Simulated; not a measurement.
# Sc2BC2: further runs on the relaxed cell

The task, for Sc2BC2: relax it again with other functionals.

Computed with an electronic-structure code (DFT PBE, scalar-relativistic, plane waves, PAW, unless a step's input says otherwise).

### 1 The structure to begin with

Symmetry: I4/mmm, No. 139, tetragonal system. Conventional cell: a = 3.335 Å, b = 3.335 Å, c = 10.679 Å, α = 90.00°, β = 90.00°, γ = 90.00°. Sc (site symmetry 4mm) is surrounded by 5 C at 2.23 to 2.36 Å. B (site symmetry 4/mmm) is surrounded by 2 C at 1.48 Å. C (site symmetry 4mm) has 1 B at 1.48 Å as nearest neighbours.

Structure file:

```
Sc B C
1.0
    -1.66767    1.66767    5.33947
     1.66767   -1.66767    5.33947
     1.66767    1.66767   -5.33947
Sc B C
2 1 2
Direct
  0.34770 0.34770 0.00000
  0.65230 0.65230 0.00000
  0.00000 0.00000 0.00000
  0.13891 0.13891 0.00000
  0.86109 0.86109 0.00000
```

It is the result of an earlier relaxation at this level (volume 11.88 Å³/atom; gap on the mesh: none (metal)).

### 2 Relaxing with PBEsol

File input.yaml:

```yaml
crystal:
  lattice:
    - [-1.6676650743, 1.6676650743, 5.339473534]
    - [1.6676650743, -1.6676650743, 5.339473534]
    - [1.6676650743, 1.6676650743, -5.339473534]
  atoms:
    - { symbol: Sc, position: [0.3476992064, 0.3476992064, 0.0] }
    - { symbol: Sc, position: [0.6523007936, 0.6523007936, 0.0] }
    - { symbol: B, position: [0.0, 0.0, 0.0] }
    - { symbol: C, position: [0.138909953, 0.138909953, 0.0] }
    - { symbol: C, position: [0.861090047, 0.861090047, 0.0] }
basis:
  ecutwfc: 420
kpoints:
  mp_grid: { grid: [16, 16, 16] }
hamiltonian:
  xc: pbesol
scf:
  occupations: { method: gaussian, width: 0.1 }
output:
  forces: true
  stress: true
  eigenvalues: true
relax:
  adjacent_minimum: "off"
  f_tol: 0.005
  max_steps: 50
  cell: { stress_tol: 0.05 }
```

Command:

```console
dft run input.yaml --threads 1 --pin off --max-ram 2560MiB --backend cpu --events-out ev --progress --plain --runs-dir out
```

Standard output:

```text
Warning: RAYON_NUM_THREADS=1 ignored (pool sized by the plan → 1); use --threads N
basis.fft_grid_basis auto: the FFT boxes are laid along the combinations [[1, 0, 1], [0, 1, 1], [0, 0, 1]] of the cell's own vectors, 3.335, 3.335 and 5.837 Å long. The dense box has 24×24×40 points. Along the cell's own vectors, as sized, it would have 40×40×40, 2.78 times as many. Of the 16 symmetry operations that the crystal satisfies within crystal.symmetry.tolerance (time reversal apart; of a slab, those that keep its plane) the dense box along the cell's own vectors carries 16, and the one as laid loses 12 of those. basis.fft_grid_basis: typed keeps the cell's own vectors: state it where this run's energies or levels are differenced outside the engine with another run's, or held beside a run that keeps those vectors.
Engine: dft, x86_64-unknown-linux-gnu
Pseudopotentials: kind: paw
Pseudopotential: Sc, paw, valence charge 11, recommended cutoff 420 eV (normal), Sc.paw
Pseudopotential: B, paw, valence charge 3, recommended cutoff 420 eV (normal), B.paw
Pseudopotential: C, paw, valence charge 4, recommended cutoff 420 eV (normal), C.paw
Functional definition: PBEsol
  exchange = pbesol_x
  correlation = pbesol_c
Crystal: 5 atoms, lattice volume = 59.399 Å³
Basis set: ecut = 420 eV, 1173 PW (Γ), FFT grids on a1+a3, a2+a3, a3, exchange–correlation on 48×48×80 points (8 copies of the dense FFT grid, shifted against one another)
Bands: 22, of which v1, the nominal top of the filled ones, is band 17 counted from 1 (16 counted from 0)
Symmetry: 16 space group operations
Space group: I4/mmm (ITA 139), of the structure as read, at distance tolerance 3.9e-5 Å
k-points: 349 of 4096
Non-local potential: Sc, projectors of the file, l = 0: 3, l = 1: 2, l = 2: 3, l = 3: 1
Non-local potential: B, projectors of the file, l = 0: 2, l = 1: 2, l = 2: 1
Non-local potential: C, projectors of the file, l = 0: 2, l = 1: 2, l = 2: 1
PAW form: soft (Blöchl's): semilocal exchange-correlation on the pseudo side does not see the compensation charge
PAW frozen core: Sc, regenerated for the run's functional, and the local potential with it (the file was generated under x = pbe(κ = 0.804, μ = 0.2195149727645171), c = pbe(β = 0.06672455060314922))
PAW frozen core: B, regenerated for the run's functional, and the local potential with it (the file was generated under x = pbe(κ = 0.804, μ = 0.2195149727645171), c = pbe(β = 0.06672455060314922))
PAW frozen core: C, regenerated for the run's functional, and the local potential with it (the file was generated under x = pbe(κ = 0.804, μ = 0.2195149727645171), c = pbe(β = 0.06672455060314922))
PAW one-centre angular grid: Sc, 590 points (default); XC on 64 Gauss nodes
PAW one-centre angular grid: B, 110 points (default); XC on 64 Gauss nodes
PAW one-centre angular grid: C, 110 points (default); XC on 64 Gauss nodes
Initial density: superposition of atomic densities (neutral atoms: chi_scale 0, normalization atom), corrected by the library's trained network
Initial wavefunctions: pseudopotential atomic-orbital guess
Functional: x = pbesol(κ = 0.804, μ = 0.12345679012345678), c = pbesol(β = 0.046)
SCF iter   1: F=—  HF=-4871.869151 eV  |F-HF|=—  |Δ(HF+E_count)|=         —  Δρ=9.33e-3  dr2=7.22e-2  ethr=1.77e-3  ⟨swp⟩=4.4  Hψ=30137  notcnv=0
preconditioner: auto → Kerker (q_TF=auto, 2.474 Å⁻¹)  [metal: Δε(μ)=0.002 eV  Ē_g=7.619 eV  σ=0.100 eV  W_gap=0.01  n_scr=12 (ndim 8)  ℏωp=19.9 eV  f_vac=0.000  D(μ)=1.86/eV (n_scr^D=12)]
SCF iter   2: F=—  HF=-4871.852194 eV  |F-HF|=—  |Δ(HF+E_count)|=   1.70e-2  Δρ=3.57e-3  dr2=9.52e-3  ethr=2.19e-4  ⟨swp⟩=1.7  Hψ=11980  notcnv=0  defer=2
SCF iter   3: F=—  HF=-4871.849536 eV  |F-HF|=—  |Δ(HF+E_count)|=   2.66e-3  Δρ=1.20e-3  dr2=1.16e-3  ethr=2.88e-5  ⟨swp⟩=2.9  Hψ=12850  notcnv=0  defer=2
SCF iter   4: F=—  HF=-4871.849264 eV  |F-HF|=—  |Δ(HF+E_count)|=   2.72e-4  Δρ=3.45e-4  dr2=8.18e-5  ethr=3.50e-6  ⟨swp⟩=2.2  Hψ=9930  notcnv=0  defer=2
SCF iter   5: F=—  HF=-4871.849242 eV  |F-HF|=—  |Δ(HF+E_count)|=   2.15e-5  Δρ=7.98e-5  dr2=4.90e-6  ethr=2.48e-7  ⟨swp⟩=2.6  Hψ=10555  notcnv=0  defer=2
SCF iter   6: F=—  HF=-4871.849242 eV  |F-HF|=—  |Δ(HF+E_count)|=   7.20e-8  Δρ=1.75e-5  dr2=3.25e-7  ethr=1.49e-8  ⟨swp⟩=2.1  Hψ=9528  notcnv=0  defer=2
SCF iter   7: F=-4871.849242 eV  HF=-4871.849242 eV  |F-HF|=8.48e-9  |Δ(HF+E_count)|=   3.29e-8  Δρ=4.30e-6  dr2=1.67e-8  ethr=3.03e-10  ⟨swp⟩=7.9  Hψ=30319  notcnv=0
SCF 1 converged in 7 iterations: F = -4871.849242 eV  dr2 = 1.67e-8
relax step   1: F+E_penalty+E_count = -4871.84924217 eV  Δ(F+E_penalty+E_count) = +0.000e0 eV  max|allowed force component| = 1.538e-1 eV/Å  Δτ_max = 0.0000 Å  P = -4.087 GPa  Ω = 59.399 Å³  (7 SCF iters, dr2 threshold 1.00e-7 eV, accepted)
Crystal: 5 atoms, lattice volume = 57.265 Å³
Basis set: ecut = 420 eV, 1165 PW (Γ), FFT grids on a1+a3, a2+a3, a3, exchange–correlation on 48×48×80 points (8 copies of the dense FFT grid, shifted against one another)
Initial density: handed on by an earlier stage of this run
Initial wavefunctions: those handed on with the density
iter 1 solved again at ethr=5.79e-5 eV; its pass at ethr=3.10e-3 eV (dr2=1.91e-2 eV) is discarded
SCF iter   1: F=—  HF=-4871.879422 eV  |F-HF|=—  |Δ(HF+E_count)|=         —  Δρ=4.72e-3  dr2=1.94e-2  ethr=5.79e-5  ⟨swp⟩=1.0  Hψ=47104  notcnv=0
preconditioner: auto → Kerker (q_TF=auto, 2.489 Å⁻¹)  [metal: Δε(μ)=0.004 eV  Ē_g=7.871 eV  σ=0.100 eV  W_gap=0.02  n_scr=12 (ndim 8)  ℏωp=20.2 eV  f_vac=0.000  D(μ)=1.82/eV (n_scr^D=12)]
SCF iter   2: F=—  HF=-4871.875483 eV  |F-HF|=—  |Δ(HF+E_count)|=   3.94e-3  Δρ=1.24e-3  dr2=1.63e-3  ethr=5.79e-5  ⟨swp⟩=2.0  Hψ=10535  notcnv=0
SCF iter   3: F=—  HF=-4871.875257 eV  |F-HF|=—  |Δ(HF+E_count)|=   2.26e-4  Δρ=6.14e-4  dr2=4.03e-4  ethr=4.95e-6  ⟨swp⟩=2.6  Hψ=10250  notcnv=0
SCF iter   4: F=—  HF=-4871.875175 eV  |F-HF|=—  |Δ(HF+E_count)|=   8.19e-5  Δρ=1.36e-4  dr2=2.93e-5  ethr=1.22e-6  ⟨swp⟩=2.4  Hψ=10616  notcnv=0
SCF iter   5: F=—  HF=-4871.875170 eV  |F-HF|=—  |Δ(HF+E_count)|=   5.05e-6  Δρ=3.35e-5  dr2=8.87e-7  ethr=8.88e-8  ⟨swp⟩=2.0  Hψ=9734  notcnv=0
SCF iter   6: F=-4871.875170 eV  HF=-4871.875170 eV  |F-HF|=2.68e-8  |Δ(HF+E_count)|=   7.71e-8  Δρ=7.98e-6  dr2=5.58e-8  ethr=1.52e-9  ⟨swp⟩=6.1  Hψ=33035  notcnv=0
SCF 2 converged in 6 iterations: F = -4871.875170 eV  dr2 = 5.58e-8
relax step   2: F+E_penalty+E_count = -4871.87516957 eV  Δ(F+E_penalty+E_count) = -2.593e-2 eV  max|allowed force component| = 5.443e-2 eV/Å  Δτ_max = 0.0105 Å  P = +1.100 GPa  Ω = 57.265 Å³  energy of the carried Pulay correction = +2.754e-3 eV  (6 SCF iters, dr2 threshold 5.00e-7 eV, accepted)
Crystal: 5 atoms, lattice volume = 57.634 Å³
iter 1 solved again at ethr=7.98e-6 eV; its pass at ethr=3.10e-3 eV (dr2=2.63e-3 eV) is discarded
SCF iter   1: F=—  HF=-4871.876472 eV  |F-HF|=—  |Δ(HF+E_count)|=         —  Δρ=1.42e-3  dr2=2.42e-3  ethr=7.98e-6  ⟨swp⟩=1.1  Hψ=40510  notcnv=0
preconditioner: auto → Kerker (q_TF=auto, 2.486 Å⁻¹)  [metal: Δε(μ)=0.003 eV  Ē_g=7.792 eV  σ=0.100 eV  W_gap=0.02  n_scr=12 (ndim 8)  ℏωp=20.2 eV  f_vac=0.000  D(μ)=1.81/eV (n_scr^D=12)]
SCF iter   2: F=—  HF=-4871.876032 eV  |F-HF|=—  |Δ(HF+E_count)|=   4.40e-4  Δρ=4.91e-4  dr2=4.75e-4  ethr=7.33e-6  ⟨swp⟩=2.0  Hψ=9203  notcnv=0
SCF iter   3: F=—  HF=-4871.875929 eV  |F-HF|=—  |Δ(HF+E_count)|=   1.03e-4  Δρ=2.14e-4  dr2=1.02e-4  ethr=1.44e-6  ⟨swp⟩=2.0  Hψ=8482  notcnv=0
SCF iter   4: F=—  HF=-4871.875902 eV  |F-HF|=—  |Δ(HF+E_count)|=   2.67e-5  Δρ=6.27e-5  dr2=5.70e-6  ethr=3.10e-7  ⟨swp⟩=2.1  Hψ=9631  notcnv=0
SCF iter   5: F=-4871.875901 eV  HF=-4871.875901 eV  |F-HF|=1.93e-8  |Δ(HF+E_count)|=   1.28e-6  Δρ=1.84e-5  dr2=1.64e-7  ethr=1.52e-9  ⟨swp⟩=4.2  Hψ=33657  notcnv=0
SCF 3 converged in 5 iterations: F = -4871.875901 eV  dr2 = 1.64e-7
relax step   3: F+E_penalty+E_count = -4871.87590063 eV  Δ(F+E_penalty+E_count) = -7.311e-4 eV  max|allowed force component| = 4.790e-2 eV/Å  Δτ_max = 0.0042 Å  P = -0.055 GPa  Ω = 57.634 Å³  energy of the carried Pulay correction = +2.271e-3 eV  (5 SCF iters, dr2 threshold 5.00e-7 eV, accepted)
[... 9 lines left out ...]
relax step   4: F+E_penalty+E_count = -4871.87575012 eV  Δ(F+E_penalty+E_count) = +1.505e-4 eV  max|allowed force component| = 9.745e-2 eV/Å  Δτ_max = 0.0032 Å  P = -0.229 GPa  Ω = 57.670 Å³  energy of the carried Pulay correction = +2.224e-3 eV  (5 SCF iters, dr2 threshold 1.43e-7 eV, rejected (line search))
[... 11 lines left out ...]
relax step   5: F+E_penalty+E_count = -4871.87608205 eV  Δ(F+E_penalty+E_count) = -1.814e-4 eV  max|allowed force component| = 4.642e-3 eV/Å  Δτ_max = 0.0030 Å  P = -0.019 GPa  Ω = 57.646 Å³  energy of the carried Pulay correction = +2.255e-3 eV  (7 SCF iters, accepted)
[... 9 lines left out ...]
relax step   6: F+E_penalty+E_count = -4871.87408578 eV  Δ(F+E_penalty+E_count) = +1.996e-3 eV  max|allowed force component| = 4.623e-3 eV/Å  Δτ_max = 0.0000 Å  P = -0.068 GPa  Ω = 57.646 Å³  stress off target by 7.62e-2 GPa  SCF on the basis re-selected at this cell (its energy is not comparable with the rows above)  (5 SCF iters)
[... 10 lines left out ...]
relax step   7: F+E_penalty+E_count = -4871.87411968 eV  Δ(F+E_penalty+E_count) = -3.390e-5 eV  max|allowed force component| = 1.667e-4 eV/Å  Δτ_max = 0.0002 Å  P = -0.001 GPa  Ω = 57.626 Å³  energy of the carried Pulay correction = +2.751e-5 eV  (5 SCF iters, dr2 threshold 1.45e-8 eV, accepted)
iter 1 solved again at ethr=4.51e-8 eV; its pass at ethr=3.10e-3 eV (dr2=1.49e-5 eV) is discarded
SCF iter   1: F=—  HF=-4871.874105 eV  |F-HF|=—  |Δ(HF+E_count)|=         —  Δρ=1.57e-6  dr2=6.09e-10  ethr=4.51e-8  ⟨swp⟩=3.5  Hψ=50107  notcnv=0
eigensolver tolerance schedule: the retry pair's looser diagonalisation over-reported the residual by 24422.98 of it (diagonalisation noise at 0.55 of the residual, at the tolerance the schedule requests for it); recorded, not acted on — ethr = c·dr2/N_el stays at c = 1.0e-1
preconditioner: auto → Kerker (q_TF=auto, 2.486 Å⁻¹)  [metal: Δε(μ)=0.006 eV  Ē_g=7.804 eV  σ=0.100 eV  W_gap=0.03  n_scr=12 (ndim 8)  ℏωp=20.2 eV  f_vac=0.000  D(μ)=1.81/eV (n_scr^D=12)]
SCF iter   2: F=—  HF=-4871.874097 eV  |F-HF|=—  |Δ(HF+E_count)|=   7.86e-6  Δρ=9.48e-7  dr2=3.52e-10  ethr=1.85e-12  ⟨swp⟩=3.7  Hψ=18022  notcnv=0
SCF iter   3: F=—  HF=-4871.874097 eV  |F-HF|=—  |Δ(HF+E_count)|=  4.27e-11  Δρ=5.03e-7  dr2=1.40e-10  ethr=1.07e-12  ⟨swp⟩=1.0  Hψ=7678  notcnv=0
SCF iter   4: F=-4871.874097 eV  HF=-4871.874097 eV  |F-HF|=7.28e-12  |Δ(HF+E_count)|=  9.09e-12  Δρ=1.32e-7  dr2=1.31e-11  ethr=1.00e-12  ⟨swp⟩=3.9  Hψ=29171  notcnv=0
SCF 8 converged in 4 iterations: F = -4871.874097 eV  dr2 = 1.31e-11
relax step   8: F+E_penalty+E_count = -4871.87409741 eV  Δ(F+E_penalty+E_count) = +2.227e-5 eV  max|allowed force component| = 1.805e-4 eV/Å  Δτ_max = 0.0000 Å  P = -0.001 GPa  Ω = 57.626 Å³  stress off target by 2.03e-3 GPa  SCF on the basis re-selected at this cell (its energy is not comparable with the rows above)  (4 SCF iters)
basis re-selected at this cell: Δ(F+E_penalty+E_count) = +2.227e-5 eV, ΔP = -0.000 GPa vs the last step (what re-selecting the basis moved, of the pressure what is left beyond the Pulay correction that the steps carried, after the strain that the cell walked since its last selection, with what the two solves' SCF thresholds leave and, on support functions, any second-order correction that the steps lacked; it is no measure of the basis error at this ecutwfc). This SCF's stress stands 2.03e-3 GPa from its target on what of the cell is left free (relax.cell.stress_tol is 5.00e-2 GPa) and its largest allowed force component is 1.81e-4 eV/Å (relax.f_tol is 5.00e-3 eV/Å): within both
SCF converged after 4 iterations
Free energy (F): -4871.874097 eV
Harris-Foulkes:  -4871.874097 eV  (|F-HF|=7.28e-12)
Internal energy: -4871.865030 eV  (E = F + TS)
E sigma→0 (E₀):  -4871.869564 eV
Entropy (-TS):   -0.009067 eV (-1.813 meV/atom)
Fermi energy:    11.422024 eV
--- Per-component energies (eV) ---
  E_band       = -228.340138
  E_kinetic    = 753.210726
  E_local      = -1690.637431  (includes V_loc(G=0)·N_el)
  E_nonlocal   = 230.473148
  E_hartree    = 571.665442
  E_xc         = -337.639576
  E_vxc        = -418.643303  (∫ρ·V_xc dr)
  E_paw        = -2128.825999  (= ΣΔE_a)
  E_vpaw       = -246.074132  (= ΣTr[D̂ρ^β])
  E_aug_tail   = 0.000032  (compensation charges beyond the density's cutoff)
  E_ewald      = -2270.426334
  E_core_change = 0.314962  (= ΣΔE_core)
  E_smearing   = -0.009067  (= −TS)
  E_closure    = -0.000000  (closes the sum)
  Σ components = -4871.874097   (vs F -4871.874097, Δ=0.00e0)
--- Forces (eV/Å), atoms counted from 1 ---
  atom   1  Sc     0.00000000    -0.00000000     0.00018051
  atom   2  Sc     0.00000000    -0.00000000    -0.00018051
  atom   3  B      0.00000000     0.00000000     0.00000000
  atom   4  C      0.00000000     0.00000000    -0.00011234
  atom   5  C     -0.00000000    -0.00000000     0.00011234
  max |Σ_I F_I| component: 6.94e-18 eV/Å
--- Stress (GPa, compression-positive) ---
       -0.002032      -0.000000       0.000000
       -0.000000      -0.002032      -0.000000
       -0.000000      -0.000000       0.001399
  P = ⅓ Tr σ = -0.0009 GPa (-0.009 kbar)
--- Band table (eV; the first three rows and the last of 349) ---
  k-point 0: bands = ["-37.0170", "-36.9283", "-16.0618", "-15.6826", "-15.6826", "-15.6542", "-15.5574", "-15.5574", "-1.5134", "0.3143", "5.6589", "8.4328", "9.5004", "9.5004", "11.3894", "11.4315", "11.4315", "11.8276", "12.4526", "14.3085", "14.3085", "14.4440"]
  k-point 1: bands = ["-37.0140", "-36.9281", "-16.0576", "-15.7172", "-15.6919", "-15.6252", "-15.5713", "-15.5639", "-1.4361", "0.3718", "5.6841", "8.4233", "9.2013", "9.2724", "10.6893", "11.0200", "11.8772", "12.2565", "12.7622", "14.2328", "14.4142", "14.4836"]
  k-point 2: bands = ["-37.0053", "-36.9277", "-16.0461", "-15.7608", "-15.7182", "-15.6094", "-15.5973", "-15.5824", "-1.2220", "0.5240", "5.7657", "8.4044", "8.5370", "8.7874", "10.1140", "10.1880", "11.8648", "13.1787", "13.4530", "14.0299", "14.7305", "14.7484"]
  k-point 348: bands = ["-37.0032", "-36.9423", "-15.9221", "-15.8011", "-15.6968", "-15.6968", "-15.5428", "-15.5428", "-1.0828", "-0.2012", "6.2485", "7.0974", "9.6614", "9.6614", "11.0437", "11.8069", "11.8069", "12.7778", "12.7778", "13.0152", "14.3794", "14.5476"]
--- Relaxed structure (6 steps of the walk, 5 accepted, 2 SCFs on fresh bases) ---
  F+E_penalty+E_count = -4871.87409741 eV   max|allowed force component| = 1.805e-4 eV/Å   (the final SCF, on the basis selected at the relaxed cell)
  cell:  # Å, volume = 57.6258 Å³
    - [-1.6485018572861516, 1.6485018572861516, 5.301251876308764]
    - [1.6485018572861516, -1.6485018572861516, 5.301251876308764]
    - [1.6485018572861516, 1.6485018572861516, -5.301251876308764]
  atoms:
    - { symbol: Sc, position: [0.3485303154045251, 0.3485303154045251, 1.006712385796802e-34] }
    - { symbol: Sc, position: [0.6514696845954748, 0.6514696845954748, 9.217529365656994e-36] }
    - { symbol: B, position: [2.436649603557348e-20, 2.4366496035573225e-20, -2.606568990849288e-34] }
    - { symbol: C, position: [0.1398406386196189, 0.1398406386196189, -1.334954324408437e-34] }
    - { symbol: C, position: [0.8601593613803811, 0.8601593613803811, -3.552514955046126e-34] }
```

Run time: 4 min. Hardware: 1 thread of Intel Xeon Platinum 8488C (Sapphire Rapids), shared host; peak memory 0.76 GiB.

Relaxation path:

| step | E - E(step 1) (eV/cell) | largest force component (eV/Å) | pressure (GPa) | volume (Å³) |
| --- | --- | --- | --- | --- |
| 1 | 0.0000 | 0.1538 | -4.09 | 59.40 |
| 2 | -0.0259 | 0.0544 | 1.10 | 57.27 |
| 3 | -0.0267 | 0.0479 | -0.05 | 57.63 |
| 4 | -0.0265 | 0.0975 | -0.23 | 57.67 |
| 5 | -0.0268 | 0.0046 | -0.02 | 57.65 |
| 6 | -0.0248 | 0.0046 | -0.07 | 57.65 |
| 7 | -0.0249 | 0.0002 | 0.00 | 57.63 |
| 8 | -0.0249 | 0.0002 | 0.00 | 57.63 |

Step 1 is the start. Steps 6, 8 each repeat the geometry before them on a plane-wave basis chosen anew, so the energy can jump there without any move. Step 4 was tried and not accepted.

Lengths and angles in the start's conventional setting:

|  | before | after | change |
| --- | --- | --- | --- |
| a (Å) | 3.335 | 3.297 | -1.1 % |
| b (Å) | 3.335 | 3.297 | -1.1 % |
| c (Å) | 10.679 | 10.603 | -0.7 % |
| volume (Å³/atom) | 11.88 | 11.53 | -3.0 % |
| shortest distance (Å) | 1.483 | 1.483 | -0.1 % |
| space group (0.01 Å) | I4/mmm | I4/mmm | same |

The run keeps the 16 symmetry operations of the start, so it could not have lowered the symmetry.

(Continued in part 2 of 4.)
